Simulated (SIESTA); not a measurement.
The system is Cu3O2.

```
CELL_PARAMETERS angstrom
-2.02298 2.02298 3.67362
2.02298 -2.02298 3.67362
2.02298 2.02298 -3.67362
ATOMIC_POSITIONS crystal
Cu 0.00000 0.00000 0.00000
Cu 0.75000 0.25000 0.50000
Cu 0.25000 0.75000 0.50000
O 0.50000 0.00000 0.50000
O 0.00000 0.50000 0.50000
```

The cell comes from a database or a generator and needn't be the stable form of this composition.

- Program: SIESTA 5.4.2
- Task: single point
- Functional: PBE
- Potentials or basis: PseudoDojo 0.4 standard (PBE files)
- Basis: DZP (energy shift 0.003 Ry; two zetas on semicore shells)
- Grid cutoff: 800 Ry
- Energy shift: 0.003 Ry
- k mesh: 9 × 9 × 9
- Occupations: fermi-dirac, width 0.05 eV
- Spin: no spin polarisation

On this cell: pressure 2.0 GPa; largest force under 0.003 eV/Å; band gap on the k mesh none (metal or under the smearing width).

The same run follows on a disturbed copy (atoms moved at random, drawn with an rms of 0.05 Å):

```
Cu O
1.0
    -2.02298    2.02298    3.67362
     2.02298   -2.02298    3.67362
     2.02298    2.02298   -3.67362
Cu O
3 2
Cartesian
  0.0593 0.0371 -0.0039
  0.0112 1.9641 1.8003
  2.0288 0.0310 1.8790
  -0.0155 2.0425 0.0007
  2.0125 0.0113 0.0417
```

Question: What does the disturbed cell give?

Answer: The energy (extrapolated to zero smearing) moves by +17.4 meV/atom; pressure 2.8 GPa; largest force 1.386 eV/Å; band gap on the k mesh none (metal or under the smearing width).

Forces in eV/Å, atoms in the order of the input:
```
Cu  -0.607 -0.245  0.017
Cu   0.031  0.185  1.373
Cu   0.045 -0.057 -0.712
O   -0.004  0.129  0.019
O    0.534 -0.014 -0.698
```

Stress tensor (GPa, compression positive):
```
 0.75 -0.09  0.12
-0.09  2.31  0.21
 0.12  0.21  5.27
```

Caveats: short orbitals over semicore shells can move pressures by several GPa; the basis of atomic orbitals isn't converged, which shifts pressures, moduli and gaps; an odd number of electrons without spin polarisation forces a metal; a magnetic or distorted state may lie lower; the run has no spin polarisation; semilocal functionals often make such compounds metallic where correlation or magnetic order opens a gap, which also shifts bond lengths.

Timing: of two timed runs behind this (PBE single point; inputs of 5 atoms), the shorter took 2.3 min of wall time and the longer 2.4 min, on one thread of AMD EPYC 7R43 (Zen 3). Launch command of the longer: `siesta < Cu3O2.fdf > Cu3O2.out 2>&1`. The hosts were shared with other jobs, which can slow a run.
